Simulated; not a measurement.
# Bi2Te3: the structure under pressure, part 3 of 4

The task, for Bi2Te3: follow the structure under pressure; the runs are relaxing cell and atoms and phonons.

DFT PBE+D3(BJ), spin-orbit coupling, plane waves, PAW.

## 4. Cell and atoms relaxed at 3 GPa

It takes the final geometry of step 3.

Contents of input.yaml:

```yaml
crystal:
  lattice:
    - [2.1845189656, 1.2612326128, 9.9283125444]
    - [-2.1845189656, 1.2612326128, 9.9283125444]
    - [0.0, -2.5224652257, 9.9283125444]
  atoms:
    - { symbol: Bi, position: [0.4011610728, 0.4011610728, 0.4011610728] }
    - { symbol: Bi, position: [0.5988389272, 0.5988389272, 0.5988389272] }
    - { symbol: Te, position: [0.0, 0.0, 0.0] }
    - { symbol: Te, position: [0.2064742284, 0.2064742284, 0.2064742284] }
    - { symbol: Te, position: [0.7935257716, 0.7935257716, 0.7935257716] }
scf:
  occupations: { method: gaussian, width: 0.02 }
output:
  forces: true
  stress: true
  eigenvalues: true
hamiltonian:
  xc: pbe
  dispersion: d3bj
magnetization:
  noncollinear: true
  spin_orbit: true
basis:
  ecutwfc: 420
kpoints:
  mp_grid: { grid: [8, 8, 8] }
relax:
  f_tol: 0.002
  max_steps: 60
  cell: { stress_tol: 0.01, p_target: 3 }
```

Command:

```console
dft run input.yaml --threads 4 --pin off --max-ram 10240MiB --backend cpu --events-out ev --progress --plain --runs-dir out
```

The program printed:

```text
Warning: RAYON_NUM_THREADS=4 ignored (pool sized by the plan → 4); use --threads N
basis.fft_grid_basis auto: the FFT boxes are laid along the combinations [[1, 0, -1], [0, 1, -1], [0, 0, 1]] of the cell's own vectors, 4.369, 4.369 and 10.244 Å long. The dense box has 30×30×72 points. Along the cell's own vectors, as sized, it would have 72×72×72, 5.76 times as many. Of the 12 symmetry operations that the crystal satisfies within crystal.symmetry.tolerance (time reversal apart; of a slab, those that keep its plane) the dense box along the cell's own vectors carries 12, and the one as laid loses 8 of those. basis.fft_grid_basis: typed keeps the cell's own vectors: state it where this run's energies or levels are differenced outside the engine with another run's, or held beside a run that keeps those vectors.
Engine: dft, aarch64-unknown-linux-gnu
Pseudopotentials: kind: paw_fr
Pseudopotential: Bi, paw_fr, valence charge 15, recommended cutoff 420 eV (normal), Bi.paw#standard-fr
Pseudopotential: Te, paw_fr, valence charge 16, recommended cutoff 420 eV (normal), Te.paw#standard-fr
Functional definition: PBE
  parameter kappa = 0.804
  parameter beta = 0.06672455060314922
  exchange = pbe_x(kappa = kappa, mu = beta*pi^2/3)
  correlation = pbe_c(beta = beta)
non-collinear run that drives no moment, with spin-orbit: no starting moment large enough to seed its density (crystal.atoms[].spin), no starting occupations that ask for one, no magnetisation constraint and no magnetic field, so the semilocal B_xc is pinned to zero
Crystal: 5 atoms, lattice volume = 164.126 Å³
Basis set: ecut = 420 eV, 3225 PW (Γ), FFT grids on a1−a3, a2−a3, a3, exchange–correlation on 60×60×144 points (8 copies of the dense FFT grid, shifted against one another)
Bands: 94, of which v1, the nominal top of the filled ones, is band 78 counted from 1 (77 counted from 0)
Symmetry: 12 space group operations + 12 with time reversal
Magnetic group: BNS 166.98 (UNI 1328), of the structure as read, at distance tolerance 5.5e-5 Å
k-points: 65 of 512
Projection manifold: j_resolved (fully-relativistic pseudo-atomic orbitals)
Non-local potential: Bi, projectors of the file, l = 0: 2, l = 1: 4, l = 2: 4, l = 3: 4
Non-local potential: Te, projectors of the file, l = 0: 2, l = 1: 4, l = 2: 4, l = 3: 4
PAW form: soft (Blöchl's): semilocal exchange-correlation on the pseudo side does not see the compensation charge
PAW one-centre angular grid: Bi, 590 points (default); XC on 96 Gauss nodes
PAW one-centre angular grid: Te, 590 points (default); XC on 64 Gauss nodes
Initial density: superposition of atomic densities (chi_scale 0.1, normalization cell, long waves kept (reshape's long-wave potential 0.06 eV rms))
Initial wavefunctions: pseudopotential atomic-orbital guess
Functional: x = pbe(κ = 0.804, μ = 0.2195149727645171), c = pbe(β = 0.06672455060314922)
SCF iter   1: F=—  HF=-45827.978354 eV  |F-HF|=—  |Δ(HF+E_count)|=         —  Δρ=1.30e-2  dr2=4.95e-1  dr2_m=0.00e0 (ungated)  ethr=3.10e-3  |M|=0.00e0 ∫|m|=0.00e0 μB  |m|>n=0.0e0 m-floor=0.0e0 τ_xc=0.0e0  β_m=0.30  ⟨swp⟩=7.8  Hψ=14648  notcnv=0  defer=174
preconditioner: auto → Resta (q_TF=auto, 2.410 Å⁻¹)  ε∞=4.2  [insulator: Δε(μ)=0.112 eV  Ē_g=8.539 eV  σ=0.020 eV  W_gap=1.00  n_scr=42 (ndim 8)  ℏωp=15.3 eV  f_vac=0.003  D(μ)=0.00/eV (n_scr^D=0)  ε∞_Penn≈4.2]
spin=Noncollinear: Resta preconditioning applied to the charge; magnetization (m_x, m_y, m_z) channels mix plain (no charge-response kernel on spin).
SCF iter   2: F=—  HF=-45827.934888 eV  |F-HF|=—  |Δ(HF+E_count)|=   4.35e-2  Δρ=9.50e-3  dr2=1.85e-1  dr2_m=0.00e0 (ungated)  ethr=6.35e-4  |M|=0.00e0 ∫|m|=0.00e0 μB  |m|>n=0.0e0 m-floor=0.0e0 τ_xc=0.0e0  β_m=0.56  ⟨swp⟩=2.0  Hψ=3756  notcnv=0  defer=640
SCF iter   3: F=—  HF=-45827.924261 eV  |F-HF|=—  |Δ(HF+E_count)|=   1.06e-2  Δρ=3.27e-3  dr2=3.36e-2  dr2_m=0.00e0 (ungated)  ethr=2.37e-4  |M|=0.00e0 ∫|m|=0.00e0 μB  |m|>n=0.0e0 m-floor=0.0e0 τ_xc=0.0e0  β_m=0.59  ⟨swp⟩=2.3  Hψ=3544  notcnv=0  defer=654
SCF iter   4: F=—  HF=-45827.925215 eV  |F-HF|=—  |Δ(HF+E_count)|=   9.54e-4  Δρ=1.04e-3  dr2=2.27e-3  dr2_m=0.00e0 (ungated)  ethr=4.31e-5  |M|=0.00e0 ∫|m|=0.00e0 μB  |m|>n=0.0e0 m-floor=0.0e0 τ_xc=0.0e0  β_m=0.73  ⟨swp⟩=2.9  Hψ=3383  notcnv=0  defer=654
SCF iter   5: F=—  HF=-45827.926175 eV  |F-HF|=—  |Δ(HF+E_count)|=   9.60e-4  Δρ=2.69e-4  dr2=1.88e-4  dr2_m=0.00e0 (ungated)  ethr=2.92e-6  |M|=0.00e0 ∫|m|=0.00e0 μB  |m|>n=0.0e0 m-floor=0.0e0 τ_xc=0.0e0  β_m=0.76  ⟨swp⟩=2.0  Hψ=3592  notcnv=0  defer=654
SCF iter   6: F=—  HF=-45827.926294 eV  |F-HF|=—  |Δ(HF+E_count)|=   1.19e-4  Δρ=1.02e-4  dr2=2.52e-5  dr2_m=0.00e0 (ungated)  ethr=2.41e-7  |M|=0.00e0 ∫|m|=0.00e0 μB  |m|>n=0.0e0 m-floor=0.0e0 τ_xc=0.0e0  β_m=0.88  ⟨swp⟩=2.1  Hψ=4936  notcnv=0  defer=654
SCF iter   7: F=—  HF=-45827.926445 eV  |F-HF|=—  |Δ(HF+E_count)|=   1.51e-4  Δρ=2.38e-5  dr2=1.10e-6  dr2_m=0.00e0 (ungated)  ethr=3.23e-8  |M|=0.00e0 ∫|m|=0.00e0 μB  |m|>n=0.0e0 m-floor=0.0e0 τ_xc=0.0e0  β_m=0.94  ⟨swp⟩=2.0  Hψ=3866  notcnv=0  defer=654
SCF iter   8: F=-45827.926447 eV  HF=-45827.926447 eV  |F-HF|=4.39e-8  |Δ(HF+E_count)|=   1.92e-6  Δρ=4.19e-6  dr2=3.03e-8  dr2_m=0.00e0 (ungated)  ethr=1.28e-10  |M|=0.00e0 ∫|m|=0.00e0 μB  |m|>n=0.0e0 m-floor=0.0e0 τ_xc=0.0e0  ⟨swp⟩=11.9  Hψ=19245  notcnv=0
SCF 1 converged in 8 iterations: F = -45827.926447 eV  dr2 = 3.03e-8
relax step   1: F+E_penalty+E_count = -45827.92644743 eV  Δ(F+E_penalty+E_count) = +0.000e0 eV  max|allowed force component| = 1.069e-3 eV/Å  Δτ_max = 0.0000 Å  P = +1.001 GPa  Ω = 164.126 Å³  (8 SCF iters, dr2 threshold 1.00e-7 eV, accepted)
[... from here on, the SCF cycles and remarks between the steps are left out ...]
relax step   2: F+E_penalty+E_count = -45827.74399798 eV  Δ(F+E_penalty+E_count) = +1.824e-1 eV  max|allowed force component| = 2.472e-1 eV/Å  Δτ_max = 0.0139 Å  P = +4.996 GPa  Ω = 153.666 Å³  energy of the carried Pulay correction = +1.985e-3 eV  (6 SCF iters, dr2 threshold 5.00e-7 eV, accepted)
relax step   3: F+E_penalty+E_count = -45827.85681657 eV  Δ(F+E_penalty+E_count) = -1.128e-1 eV  max|allowed force component| = 2.001e-2 eV/Å  Δτ_max = 0.0138 Å  P = +2.898 GPa  Ω = 158.186 Å³  energy of the carried Pulay correction = +1.111e-3 eV  (5 SCF iters, dr2 threshold 5.00e-7 eV, accepted)
relax step   4: F+E_penalty+E_count = -45827.85186997 eV  Δ(F+E_penalty+E_count) = +4.947e-3 eV  max|allowed force component| = 9.512e-3 eV/Å  Δτ_max = 0.0040 Å  P = +2.989 GPa  Ω = 157.903 Å³  energy of the carried Pulay correction = +1.165e-3 eV  (5 SCF iters, dr2 threshold 7.25e-8 eV, accepted)
relax step   5: F+E_penalty+E_count = -45827.85041804 eV  Δ(F+E_penalty+E_count) = +1.452e-3 eV  max|allowed force component| = 2.228e-3 eV/Å  Δτ_max = 0.0022 Å  P = +3.011 GPa  Ω = 157.823 Å³  energy of the carried Pulay correction = +1.181e-3 eV  (5 SCF iters, dr2 threshold 5.65e-9 eV, accepted)
relax step   6: F+E_penalty+E_count = -45827.85084640 eV  Δ(F+E_penalty+E_count) = -4.284e-4 eV  max|allowed force component| = 3.059e-4 eV/Å  Δτ_max = 0.0003 Å  P = +2.999 GPa  Ω = 157.846 Å³  energy of the carried Pulay correction = +1.177e-3 eV  (5 SCF iters, dr2 threshold 1.64e-9 eV, accepted)
relax step   7: F+E_penalty+E_count = -45827.84963153 eV  Δ(F+E_penalty+E_count) = +1.215e-3 eV  max|allowed force component| = 2.958e-4 eV/Å  Δτ_max = 0.0000 Å  P = +3.001 GPa  Ω = 157.846 Å³  stress off target by 1.52e-3 GPa  SCF on the basis re-selected at this cell (its energy is not comparable with the rows above)  (7 SCF iters)
basis re-selected at this cell: Δ(F+E_penalty+E_count) = +1.215e-3 eV, ΔP = +0.001 GPa vs the last step (what re-selecting the basis moved, of the pressure what is left beyond the Pulay correction that the steps carried, after the strain that the cell walked since its last selection, with what the two solves' SCF thresholds leave and, on support functions, any second-order correction that the steps lacked; it is no measure of the basis error at this ecutwfc). This SCF's stress stands 1.52e-3 GPa from its target on what of the cell is left free (relax.cell.stress_tol is 1.00e-2 GPa) and its largest allowed force component is 2.96e-4 eV/Å (relax.f_tol is 2.00e-3 eV/Å): within both
SCF converged after 7 iterations
Magnetization: |M| = 0.0000 μB,  M = (+0.0000, +0.0000, +0.0000) μB
Absolute magnetization: 0.0000 μB (∫|m|)
  site 0: m = (+0.0000, +0.0000, +0.0000) μB, |m| = 0.0000 μB  (R = 1.26 Å)
  site 1: m = (+0.0000, +0.0000, +0.0000) μB, |m| = 0.0000 μB  (R = 1.26 Å)
  site 2: m = (+0.0000, +0.0000, +0.0000) μB, |m| = 0.0000 μB  (R = 1.32 Å)
  site 3: m = (+0.0000, +0.0000, +0.0000) μB, |m| = 0.0000 μB  (R = 1.26 Å)
  site 4: m = (+0.0000, +0.0000, +0.0000) μB, |m| = 0.0000 μB  (R = 1.26 Å)
Free energy (F): -45827.849632 eV
Harris-Foulkes:  -45827.849632 eV  (|F-HF|=0.00e0)
Internal energy: -45827.849632 eV  (E = F + TS)
E sigma→0 (E₀):  -45827.849632 eV
Fermi energy:    10.327139 eV
--- Per-component energies (eV) ---
  E_band       = -910.146381
  E_kinetic    = 1152.746031
  E_local      = -6506.592029  (includes V_loc(G=0)·N_el)
  E_nonlocal   = 194.355641
  E_hartree    = 3284.346473
  E_xc         = -680.011224
  E_vxc        = -605.951651  (∫ρ·V_xc dr)
  E_paw        = -35406.466565  (= ΣΔE_a)
  E_vpaw       = -1713.395987  (= ΣTr[D̂ρ^β])
  E_aug_tail   = -0.001316  (compensation charges beyond the density's cutoff)
  E_ewald      = -7863.818044
  E_disp       = -2.408599  (pairwise vdW)
  E_smearing   = -0.000000  (= −TS)
  E_closure    = -0.000000  (closes the sum)
  Σ components = -45827.849632   (vs F -45827.849632, Δ=0.00e0)
--- Forces (eV/Å), atoms counted from 1 ---
  atom   1  Bi     0.00000000    -0.00000000     0.00029584
  atom   2  Bi    -0.00000000     0.00000000    -0.00029584
  atom   3  Te     0.00000000     0.00000000    -0.00000000
  atom   4  Te     0.00000000    -0.00000000     0.00017909
  atom   5  Te    -0.00000000     0.00000000    -0.00017909
  max |Σ_I F_I| component: 1.16e-18 eV/Å
--- Stress (GPa, compression-positive) ---
        3.000032       0.000000       0.000000
        0.000000       3.000032      -0.000000
        0.000000      -0.000000       3.001525
  P = ⅓ Tr σ = 3.0005 GPa (30.005 kbar)
--- Band table (eV; the first three rows and the last of 65) ---
  k-point 0: bands = ["-27.3925", "-27.3925", "-27.3865", "-27.3865", "-27.3723", "-27.3723", "-27.3685", "-27.3685", "-27.1425", "-27.1425", "-27.1111", "-27.1111", "-25.9286", "-25.9286", "-25.9259", "-25.9259", "-25.9254", "-25.9254", "-25.9121", "-25.9121", "-25.9011", "-25.9011", "-25.9009", "-25.9009", "-25.6805", "-25.6805", "-25.6682", "-25.6682", "-25.6397", "-25.6397", "-14.2311", "-14.2311", "-14.2305", "-14.2305", "-14.2258", "-14.2258", "-14.2252", "-14.2252", "-11.2571", "-11.2571", "-11.2550", "-11.2550", "-11.2454", "-11.2454", "-11.2451", "-11.2451", "-11.2411", "-11.2411", "-11.2389", "-11.2389", "-3.2528", "-3.2528", "-2.2665", "-2.2665", "-1.5034", "-1.5034", "1.6095", "1.6095", "1.9045", "1.9045", "7.4884", "7.4884", "7.5040", "7.5040", "8.4091", "8.4091", "8.7440", "8.7440", "8.7839", "8.7839", "9.0527", "9.0527", "9.1222", "9.1222", "9.6428", "9.6428", "9.8117", "9.8117", "10.6126", "10.6126", "11.3224", "11.3224", "11.3468", "11.3468", "11.5331", "11.5331", "13.1127", "13.1127", "13.3065", "13.3065", "15.1198", "15.1198", "15.4408", "15.4408"]
[... 3 lines left out ...]
--- Relaxed structure (6 steps of the walk, 6 accepted, 1 SCFs on fresh bases) ---
  F+E_penalty+E_count = -45827.84963153 eV   max|allowed force component| = 2.958e-4 eV/Å   (the final SCF, on the basis selected at the relaxed cell)
  cell:  # Å, volume = 157.8459 Å³
    - [2.153731666401615, 1.243457557342703, 9.823349775496146]
    - [-2.153731666401615, 1.243457557342703, 9.823349775496146]
    - [1.9437645286221264e-33, -2.486915114734878, 9.823349775489882]
  atoms:
    - { symbol: Bi, position: [0.40136535128551803, 0.40136535128551803, 0.4013653512855182] }
    - { symbol: Bi, position: [0.5986346487144817, 0.5986346487144817, 0.5986346487144819] }
    - { symbol: Te, position: [5.824163533056544e-20, 5.824163533056539e-20, 5.824163533059936e-20] }
    - { symbol: Te, position: [0.20533228626645317, 0.20533228626645317, 0.2053322862664532] }
    - { symbol: Te, position: [0.7946677137335467, 0.7946677137335467, 0.7946677137335468] }
```

Run time: 5.9 min. Hardware: 4 threads of Arm Neoverse V2, shared host; peak memory 2.1 GiB.

Relaxation path:

| step | energy from step 1 (eV/cell) | largest force component (eV/Å) | pressure (GPa) | volume (Å³) |
| --- | --- | --- | --- | --- |
| 1 | 0.0000 | 0.0011 | 1.00 | 164.13 |
| 2 | 0.1824 | 0.2472 | 5.00 | 153.67 |
| 3 | 0.0696 | 0.0200 | 2.90 | 158.19 |
| 4 | 0.0746 | 0.0095 | 2.99 | 157.90 |
| 5 | 0.0760 | 0.0022 | 3.01 | 157.82 |
| 6 | 0.0756 | 0.0003 | 3.00 | 157.85 |
| 7 | 0.0768 | 0.0003 | 3.00 | 157.85 |

Step 1 is the start. Step 7 repeats the geometry before it on a plane-wave basis chosen anew for that cell, so its energy need not be comparable with the rows above.

Lengths and angles in the start's conventional setting:

«Before» is this run's own start.

|  | before | after | change |
| --- | --- | --- | --- |
| a (Å) | 4.369 | 4.307 | -1.4 % |
| b (Å) | 4.369 | 4.307 | -1.4 % |
| c (Å) | 29.785 | 29.470 | -1.1 % |
| volume (Å³/atom) | 32.83 | 31.57 | -3.8 % |
| shortest distance (Å) | 3.075 | 3.051 | -0.8 % |
| space group (0.01 Å) | R-3m | R-3m | same |

The run keeps the 12 symmetry operations of the start, so it could not have lowered the symmetry.

(Part 3 of 4 ends here.)
